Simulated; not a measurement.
# C₁₂H₂₆: single points with varied inputs

Aim: run C₁₂H₂₆ under a spread of inputs, and see what each costs and gives.

The runs use an electronic-structure code, Gaussian basis; the settings change from run to run.

### Step 1. The geometry

An earlier PBE0-D4 in a triple-zeta def2 set relaxation fixed the geometry.

SMILES `CCCCCCCCCCCC`, 38 atoms, charge 0, spin multiplicity 1.

Atoms are counted from 1 here; the program's logs count them from 0.

Bond lengths: C1–C2 1.518 Å, C1–H13 1.094 Å, C1–H14 1.094 Å, C1–H15 1.092 Å, C2–C3 1.519 Å, C2–H16 1.096 Å, C2–H17 1.096 Å, C3–C4 1.519 Å, C3–H18 1.098 Å, C3–H19 1.097 Å, C4–C5 1.520 Å, C4–H20 1.096 Å, C4–H21 1.098 Å, C5–C6 1.523 Å, C5–H22 1.096 Å, C5–H23 1.096 Å, C6–C7 1.527 Å, C6–H24 1.096 Å and more. Angles: C2–C1–H13 111.1°, C2–C1–H14 111.0°, C2–C1–H15 111.7°, H13–C1–H14 107.5°, H13–C1–H15 107.7°, H14–C1–H15 107.7°, C1–C2–C3 113.1°, C1–C2–H16 109.7°, C1–C2–H17 109.5°, C3–C2–H16 109.1°, C3–C2–H17 109.1°, H16–C2–H17 106.0°, C2–C3–C4 113.6°, C2–C3–H18 109.2°, C2–C3–H19 109.3°, C4–C3–H18 109.2°, C4–C3–H19 109.5°, H18–C3–H19 105.8° and more.

### Step 2. HSE06/x2c-TZVPPall

This run has D4 dispersion.

Contents of in.yaml:

```yaml
crystal:
  periodic: [false, false, false]
  atoms:
    - {symbol: C, position_ang: [-4.245408, -0.723603, 0.204712]}
    - {symbol: C, position_ang: [-3.044700, 0.074834, 0.680636]}
    - {symbol: C, position_ang: [-2.183943, 0.591776, -0.459691]}
    - {symbol: C, position_ang: [-0.954097, 1.352559, 0.004158]}
    - {symbol: C, position_ang: [-0.127956, 1.908613, -1.143840]}
    - {symbol: C, position_ang: [1.130871, 2.650560, -0.712880]}
    - {symbol: C, position_ang: [2.179794, 1.836082, 0.040663]}
    - {symbol: C, position_ang: [2.786966, 0.670298, -0.743735]}
    - {symbol: C, position_ang: [2.072466, -0.672618, -0.613506]}
    - {symbol: C, position_ang: [2.195951, -1.301684, 0.766304]}
    - {symbol: C, position_ang: [1.531975, -2.667801, 0.886373]}
    - {symbol: C, position_ang: [0.016251, -2.630321, 0.775766]}
    - {symbol: H, position_ang: [-4.890265, -0.119546, -0.440010]}
    - {symbol: H, position_ang: [-3.931097, -1.598089, -0.372186]}
    - {symbol: H, position_ang: [-4.851496, -1.078595, 1.041440]}
    - {symbol: H, position_ang: [-3.381508, 0.922091, 1.289331]}
    - {symbol: H, position_ang: [-2.429994, -0.546313, 1.341835]}
    - {symbol: H, position_ang: [-1.870057, -0.252748, -1.086985]}
    - {symbol: H, position_ang: [-2.790417, 1.236420, -1.108633]}
    - {symbol: H, position_ang: [-0.340520, 0.688554, 0.623148]}
    - {symbol: H, position_ang: [-1.259439, 2.177182, 0.660960]}
    - {symbol: H, position_ang: [-0.753971, 2.594917, -1.726073]}
    - {symbol: H, position_ang: [0.134717, 1.097944, -1.832857]}
    - {symbol: H, position_ang: [1.605061, 3.081069, -1.602835]}
    - {symbol: H, position_ang: [0.837888, 3.501957, -0.086582]}
    - {symbol: H, position_ang: [2.982763, 2.524870, 0.321583]}
    - {symbol: H, position_ang: [1.765973, 1.475635, 0.987828]}
    - {symbol: H, position_ang: [2.840614, 0.949809, -1.802651]}
    - {symbol: H, position_ang: [3.825014, 0.526553, -0.422376]}
    - {symbol: H, position_ang: [1.017867, -0.565074, -0.878887]}
    - {symbol: H, position_ang: [2.497596, -1.367752, -1.347649]}
    - {symbol: H, position_ang: [1.769577, -0.633552, 1.524370]}
    - {symbol: H, position_ang: [3.260124, -1.396483, 1.012739]}
    - {symbol: H, position_ang: [1.807296, -3.111826, 1.848706]}
    - {symbol: H, position_ang: [1.940046, -3.334769, 0.117611]}
    - {symbol: H, position_ang: [-0.416210, -3.624456, 0.910512]}
    - {symbol: H, position_ang: [-0.413700, -1.976442, 1.540128]}
    - {symbol: H, position_ang: [-0.314008, -2.260050, -0.197425]}
basis:
  gaussian: {orbitals: x2c-TZVPPall}
hamiltonian: {xc: {name: HSE06}, dispersion: d4}
output: {forces: true}
```

Command:

```bash
> dft run in.yaml --threads 11 --pin off --events-out ev --progress --plain --max-ram 174080MiB --backend cuda --devices 0, --max-vram 75GiB
```

Standard output, shortened:

```text
Functional definition: HSE06
  name "HSE06"
  cite "Heyd, Scuseria & Ernzerhof, J. Chem. Phys. 118, 8207 (2003) doi:10.1063/1.1564060"
  cite "Krukau, Vydrov, Izmaylov & Scuseria, J. Chem. Phys. 125, 224106 (2006) doi:10.1063/1.2404663"
  cite "Heyd & Scuseria, J. Chem. Phys. 120, 7274 (2004) doi:10.1063/1.1668634"
  cite "Ernzerhof & Perdew, J. Chem. Phys. 109, 3313 (1998) doi:10.1063/1.476928"
  cite "Perdew, Burke & Ernzerhof, Phys. Rev. Lett. 77, 3865 (1996) doi:10.1103/PhysRevLett.77.3865"
  parent pbe
[...]
  # The whole range is PBE's own exchange, as in plane waves. The composition of these papers is wPBEh.
[...]
3694 factors; their error is unknown
208 factors; integrals over basis functions are off by at most 2.5e-7 eV
[...]
mean field -12862.28551983 eV, -472.6802744834 hartree, gradient 2.3e-5 eV, S^2 0.000000; 0 other end points of the search recorded, 0 dependent functions left out
[...]
reference -12862.28559521 eV, -472.6802772537 hartree; 49, 49 occupied and 687, 687 virtual orbitals, 3694 factors
Total energy: -12863.04393339 eV, -472.7081456678 hartree
Relativity: scalar
Atom 0 at    -4.245408    -0.723603     0.204712 Å, force    -0.018077    -0.011155    -0.004293 eV/Å
Atom 1 at    -3.044700     0.074834     0.680636 Å, force     0.004896     0.004835     0.022972 eV/Å
Atom 2 at    -2.183943     0.591776    -0.459691 Å, force    -0.005474    -0.003394    -0.022854 eV/Å
[...]
Atom 22 at     0.134717     1.097944    -1.832857 Å, force    -0.006208     0.016954     0.012503 eV/Å
Atom 23 at     1.605061     3.081069    -1.602835 Å, force    -0.008667    -0.007716     0.018328 eV/Å
Atom 24 at     0.837888     3.501957    -0.086582 Å, force     0.005517    -0.016086    -0.013796 eV/Å
Atom 25 at     2.982763     2.524870     0.321583 Å, force    -0.014785    -0.013942    -0.003696 eV/Å
Atom 26 at     1.765973     1.475635     0.987828 Å, force     0.009662     0.008649    -0.017729 eV/Å
Atom 27 at     2.840614     0.949809    -1.802651 Å, force     0.000171    -0.004594     0.020869 eV/Å
Atom 28 at     3.825014     0.526553    -0.422376 Å, force    -0.019345     0.003250    -0.007423 eV/Å
Atom 29 at     1.017867    -0.565074    -0.878887 Å, force     0.024190    -0.005800     0.004296 eV/Å
Atom 30 at     2.497596    -1.367752    -1.347649 Å, force    -0.008619     0.012572     0.015105 eV/Å
Atom 31 at     1.769577    -0.633552     1.524370 Å, force     0.008353    -0.013982    -0.013870 eV/Å
Atom 32 at     3.260124    -1.396483     1.012739 Å, force    -0.020271     0.003434    -0.004903 eV/Å
Atom 33 at     1.807296    -3.111826     1.848706 Å, force    -0.005633     0.007407    -0.020337 eV/Å
Atom 34 at     1.940046    -3.334769     0.117611 Å, force    -0.007603     0.012950     0.015909 eV/Å
Atom 35 at    -0.416210    -3.624456     0.910512 Å, force     0.007362     0.021078    -0.003255 eV/Å
Atom 36 at    -0.413700    -1.976442     1.540128 Å, force     0.008058    -0.013219    -0.014283 eV/Å
Atom 37 at    -0.314008    -2.260050    -0.197425 Å, force     0.004835    -0.007065     0.019974 eV/Å
Dipole moment:     0.028692     0.003406     0.010353 e Å
```

Run time: 6.5 s. Hardware: 1 × H100 with 11 threads of AMD EPYC 7R13, shared host.

Largest force 0.027 eV/Å, dipole 0.15 D.

### Step 3. r2SCANh/cc-pVTZ

Set apart from the defaults: D3(BJ) dispersion.

in.yaml: that of step 2 with these lines changed.

```diff
@@ -42,4 +42,3 @@
 basis:
-  gaussian: {orbitals: x2c-TZVPPall}
-hamiltonian: {xc: {name: HSE06}, dispersion: d4}
-output: {forces: true}
+  gaussian: {orbitals: cc-pVTZ}
+hamiltonian: {xc: {name: r2SCANh}, dispersion: d3bj}
```

The command is unchanged.

Standard output, shortened:

```text
Warning: the engine holds no damping parameters fitted to this dispersion correction and functional, so the run takes those fitted to r2scanh beside the three-body term, which d3bj leaves out (hamiltonian.dispersion, under Limitations)
Functional definition: r2SCANh
  name "r2SCANh"
  cite "Bursch, Neugebauer, Ehlert & Grimme, J. Chem. Phys. 156, 134105 (2022) doi:10.1063/5.0086040"
  cite "Furness, Kaplan, Ning, Perdew & Sun, J. Phys. Chem. Lett. 11, 8208 (2020) doi:10.1021/acs.jpclett.0c02405"
  cite "Furness, Kaplan, Ning, Perdew & Sun, J. Phys. Chem. Lett. 11, 9248 (2020) doi:10.1021/acs.jpclett.0c03077"
  parent r2scan
[...]
3528 factors; their error is unknown
[...]
mean field -12865.43059167 eV, -472.7958537417 hartree, gradient 3.6e-5 eV, S^2 0.000000; 0 other end points of the search recorded, 0 dependent functions left out
reference -12865.43061009 eV, -472.7958544187 hartree; 49, 49 occupied and 675, 675 virtual orbitals, 3528 factors
Total energy: -12865.77869203 eV, -472.8086461940 hartree
```

Run time: 3.1 s. Hardware: 1 × H100 with 11 threads of AMD EPYC 7R13, shared host.

### Step 4. PBEsol/def2-mTZVPP

Set apart from the defaults: charge +1, multiplicity 2, D4 dispersion, high accuracy.

in.yaml: that of step 3 with these lines changed.

```diff
@@ -42,3 +42,7 @@
 basis:
-  gaussian: {orbitals: cc-pVTZ}
-hamiltonian: {xc: {name: r2SCANh}, dispersion: d3bj}
+  gaussian: {orbitals: def2-mTZVPP}
+total_charge: 1
+magnetization: {spin_polarized: true, initial_magnetization: 1}
+hamiltonian: {xc: {name: PBEsol}, dispersion: d4}
+accuracy: high
+output: {forces: true}
```

The command is unchanged.

Standard output, shortened:

```text
Functional definition: PBEsol
  name "PBEsol"
  cite "Perdew et al., Phys. Rev. Lett. 100, 136406 (2008) doi:10.1103/PhysRevLett.100.136406"
  cite "Perdew, Burke & Ernzerhof, Phys. Rev. Lett. 77, 3865 (1996) doi:10.1103/PhysRevLett.77.3865"
  parent pbesol
[...]
8691 factors; integrals over basis functions are off by at most 1.2e-7 eV
[...]
mean field -12788.40931297 eV, -469.9653739565 hartree, gradient 2.2e-8 eV, S^2 0.750371; 10 other end points of the search recorded, 0 dependent functions left out
[...]
reference -12788.40931878 eV, -469.9653741700 hartree; 49, 48 occupied and 309, 310 virtual orbitals, 8691 factors
Total energy: -12788.75859132 eV, -469.9782096991 hartree
Atom 0 at    -4.245408    -0.723603     0.204712 Å, force     0.597884     0.259349    -0.101072 eV/Å
Atom 1 at    -3.044700     0.074834     0.680636 Å, force    -0.642637     0.101690    -0.261519 eV/Å
[...]
Atom 28 at     3.825014     0.526553    -0.422376 Å, force     0.574631     0.126098     0.227196 eV/Å
Atom 29 at     1.017867    -0.565074    -0.878887 Å, force    -0.861452    -0.004602    -0.085053 eV/Å
Atom 30 at     2.497596    -1.367752    -1.347649 Å, force    -0.028404    -0.201902    -0.445736 eV/Å
Atom 31 at     1.769577    -0.633552     1.524370 Å, force    -0.090177     0.213663     0.334035 eV/Å
Atom 32 at     3.260124    -1.396483     1.012739 Å, force     0.476495     0.068336    -0.022825 eV/Å
Atom 33 at     1.807296    -3.111826     1.848706 Å, force     0.148820    -0.257247     0.518706 eV/Å
Atom 34 at     1.940046    -3.334769     0.117611 Å, force     0.191461    -0.318941    -0.152413 eV/Å
Atom 35 at    -0.416210    -3.624456     0.910512 Å, force    -0.149807    -0.283744    -0.025640 eV/Å
Atom 36 at    -0.413700    -1.976442     1.540128 Å, force    -0.247053     0.320742     0.230792 eV/Å
Atom 37 at    -0.314008    -2.260050    -0.197425 Å, force    -0.084581     0.271006    -0.585700 eV/Å
Dipole moment:     0.163427     0.094332    -0.037392 e Å
```

Run time: 18 s. Hardware: 1 × H100 with 11 threads of AMD EPYC 7R13, shared host.

Largest force 1.718 eV/Å, ⟨S²⟩ 0.750.

### Step 5. r2SCAN/6-31G*

Set apart from the defaults: D3(BJ) dispersion.

in.yaml: that of step 4 with these lines changed.

```diff
@@ -42,7 +42,4 @@
 basis:
-  gaussian: {orbitals: def2-mTZVPP}
-total_charge: 1
-magnetization: {spin_polarized: true, initial_magnetization: 1}
-hamiltonian: {xc: {name: PBEsol}, dispersion: d4}
-accuracy: high
+  gaussian: {orbitals: "6-31G*"}
+hamiltonian: {xc: {name: r2SCAN}, dispersion: d3bj}
 output: {forces: true}
```

Command:

```bash
> dft run in.yaml --threads 11 --pin off --events-out ev --progress --plain --max-ram 174080MiB --backend cpu
```

Standard output, shortened:

```text
Warning: the engine holds no damping parameters fitted to this dispersion correction and functional, so the run takes those fitted to r2scan beside the three-body term, which d3bj leaves out (hamiltonian.dispersion, under Limitations)
Functional definition: r2SCAN
  name "r2SCAN"
  cite "Furness, Kaplan, Ning, Perdew & Sun, J. Phys. Chem. Lett. 11, 8208 (2020) doi:10.1021/acs.jpclett.0c02405"
  cite "Furness, Kaplan, Ning, Perdew & Sun, J. Phys. Chem. Lett. 11, 9248 (2020) doi:10.1021/acs.jpclett.0c03077"
  parent r2scan
[...]
3156 factors; their error is unknown
[...]
mean field -12860.70577771 eV, -472.6222200315 hartree, gradient 7.5e-5 eV, S^2 0.000000; 0 other end points of the search recorded, 0 dependent functions left out
[...]
reference -12860.70579008 eV, -472.6222204860 hartree; 49, 49 occupied and 183, 183 virtual orbitals, 3156 factors
Total energy: -12861.04500535 eV, -472.6346864173 hartree
[...]
Atom 27 at     2.840614     0.949809    -1.802651 Å, force     0.007787     0.046012    -0.166536 eV/Å
Atom 28 at     3.825014     0.526553    -0.422376 Å, force     0.156822    -0.031392     0.046233 eV/Å
Atom 29 at     1.017867    -0.565074    -0.878887 Å, force    -0.175335     0.016353    -0.037833 eV/Å
Atom 30 at     2.497596    -1.367752    -1.347649 Å, force     0.062211    -0.112235    -0.112028 eV/Å
Atom 31 at     1.769577    -0.633552     1.524370 Å, force    -0.072222     0.097738     0.119475 eV/Å
Atom 32 at     3.260124    -1.396483     1.012739 Å, force     0.167307    -0.011107     0.034971 eV/Å
Atom 33 at     1.807296    -3.111826     1.848706 Å, force     0.034653    -0.066495     0.146364 eV/Å
Atom 34 at     1.940046    -3.334769     0.117611 Å, force     0.058142    -0.098170    -0.117539 eV/Å
Atom 35 at    -0.416210    -3.624456     0.910512 Å, force    -0.064207    -0.140439     0.019138 eV/Å
Atom 36 at    -0.413700    -1.976442     1.540128 Å, force    -0.055663     0.102485     0.111683 eV/Å
Atom 37 at    -0.314008    -2.260050    -0.197425 Å, force    -0.051483     0.062899    -0.145643 eV/Å
Dipole moment:     0.022249    -0.002550     0.009308 e Å
```

Run time: 3.9 s. Hardware: 11 threads of AMD EPYC 7R13, shared host.

Largest force 0.192 eV/Å, dipole 0.12 D.

### Step 6. rPW86-PBE/def2-SVP

Set apart from the defaults: coordinates scaled by 1.25, relativity set to none, high accuracy.

Contents of in.yaml:

```yaml
crystal:
  periodic: [false, false, false]
  atoms:
    - {symbol: C, position_ang: [-5.306759, -0.904504, 0.255890]}
    - {symbol: C, position_ang: [-3.805874, 0.093542, 0.850795]}
    - {symbol: C, position_ang: [-2.729929, 0.739720, -0.574613]}
    - {symbol: C, position_ang: [-1.192621, 1.690699, 0.005198]}
    - {symbol: C, position_ang: [-0.159945, 2.385767, -1.429800]}
    - {symbol: C, position_ang: [1.413589, 3.313201, -0.891101]}
    - {symbol: C, position_ang: [2.724742, 2.295103, 0.050829]}
    - {symbol: C, position_ang: [3.483708, 0.837872, -0.929669]}
    - {symbol: C, position_ang: [2.590582, -0.840772, -0.766882]}
    - {symbol: C, position_ang: [2.744938, -1.627105, 0.957880]}
    - {symbol: C, position_ang: [1.914968, -3.334751, 1.107966]}
    - {symbol: C, position_ang: [0.020313, -3.287901, 0.969708]}
    - {symbol: H, position_ang: [-6.112831, -0.149433, -0.550013]}
    - {symbol: H, position_ang: [-4.913871, -1.997612, -0.465232]}
    - {symbol: H, position_ang: [-6.064370, -1.348244, 1.301799]}
    - {symbol: H, position_ang: [-4.226886, 1.152614, 1.611664]}
    - {symbol: H, position_ang: [-3.037493, -0.682891, 1.677293]}
    - {symbol: H, position_ang: [-2.337571, -0.315935, -1.358732]}
    - {symbol: H, position_ang: [-3.488021, 1.545525, -1.385791]}
    - {symbol: H, position_ang: [-0.425650, 0.860692, 0.778935]}
    - {symbol: H, position_ang: [-1.574298, 2.721478, 0.826200]}
    - {symbol: H, position_ang: [-0.942464, 3.243646, -2.157591]}
    - {symbol: H, position_ang: [0.168396, 1.372430, -2.291071]}
    - {symbol: H, position_ang: [2.006326, 3.851336, -2.003544]}
    - {symbol: H, position_ang: [1.047359, 4.377446, -0.108227]}
    - {symbol: H, position_ang: [3.728454, 3.156088, 0.401979]}
    - {symbol: H, position_ang: [2.207466, 1.844543, 1.234784]}
    - {symbol: H, position_ang: [3.550768, 1.187262, -2.253313]}
    - {symbol: H, position_ang: [4.781267, 0.658192, -0.527970]}
    - {symbol: H, position_ang: [1.272333, -0.706343, -1.098608]}
    - {symbol: H, position_ang: [3.121995, -1.709691, -1.684561]}
    - {symbol: H, position_ang: [2.211971, -0.791940, 1.905462]}
    - {symbol: H, position_ang: [4.075154, -1.745603, 1.265923]}
    - {symbol: H, position_ang: [2.259120, -3.889782, 2.310883]}
    - {symbol: H, position_ang: [2.425058, -4.168461, 0.147014]}
    - {symbol: H, position_ang: [-0.520263, -4.530571, 1.138140]}
    - {symbol: H, position_ang: [-0.517125, -2.470553, 1.925160]}
    - {symbol: H, position_ang: [-0.392510, -2.825062, -0.246781]}
basis:
  gaussian: {orbitals: def2-SVP}
hamiltonian: {xc: {name: rPW86-PBE}, pseudopotentials: {relativity: none}}
accuracy: high
output: {forces: true}
```

Command:

```bash
> dft run in.yaml --threads 11 --pin off --events-out ev --progress --plain --max-ram 174080MiB --backend cuda --devices 0, --max-vram 75GiB
```

Standard output, shortened:

```text
Functional definition: rPW86-PBE
  name "rPW86-PBE"
  cite "Murray, Lee & Langreth, J. Chem. Theory Comput. 5, 2754 (2009) doi:10.1021/ct900365q"
  cite "Perdew, Burke & Ernzerhof, Phys. Rev. Lett. 77, 3865 (1996) doi:10.1103/PhysRevLett.77.3865"
  parent pbe
[...]
7817 factors; integrals over basis functions are off by at most 5.3e-8 eV
[...]
mean field -12860.34856014 eV, -472.6090925277 hartree, gradient 2.8e-8 eV, S^2 0.000000; 0 other end points of the search recorded, 0 dependent functions left out
[...]
reference -12860.34858744 eV, -472.6090935311 hartree; 49, 49 occupied and 249, 249 virtual orbitals, 7817 factors
Total energy: -12860.34858744 eV, -472.6090935311 hartree
Atom 0 at    -5.306759    -0.904504     0.255890 Å, force    -0.503624    -0.353082    -0.439471 eV/Å
Atom 1 at    -3.805874     0.093542     0.850795 Å, force     0.277692     0.204177     0.859556 eV/Å
[...]
Atom 28 at     4.781267     0.658192    -0.527970 Å, force    -3.977737     0.560507    -1.078226 eV/Å
Atom 29 at     1.272333    -0.706343    -1.098608 Å, force     3.999085    -0.297981     1.131528 eV/Å
Atom 30 at     3.121995    -1.709691    -1.684561 Å, force    -1.469727     2.672680     2.825871 eV/Å
Atom 31 at     2.211971    -0.791940     1.905462 Å, force     1.504416    -2.531499    -2.952852 eV/Å
Atom 32 at     4.075154    -1.745603     1.265923 Å, force    -4.029680     0.246133    -1.020559 eV/Å
Atom 33 at     2.259120    -3.889782     2.310883 Å, force    -1.096652     1.817009    -3.595975 eV/Å
Atom 34 at     2.425058    -4.168461     0.147014 Å, force    -1.621583     2.616970     2.835654 eV/Å
Atom 35 at    -0.520263    -4.530571     1.138140 Å, force     1.810451     3.755499    -0.491023 eV/Å
Atom 36 at    -0.517125    -2.470553     1.925160 Å, force     1.756717    -2.479521    -2.898203 eV/Å
Atom 37 at    -0.392510    -2.825062    -0.246781 Å, force     1.413071    -1.397530     3.717223 eV/Å
Dipole moment:     0.012817    -0.001031     0.002277 e Å
```

Run time: 8 s. Hardware: 1 × H100 with 11 threads of AMD EPYC 7R13, shared host.

Largest force 4.216 eV/Å, dipole 0.06 D.

(Continued in part 2 of 2.)
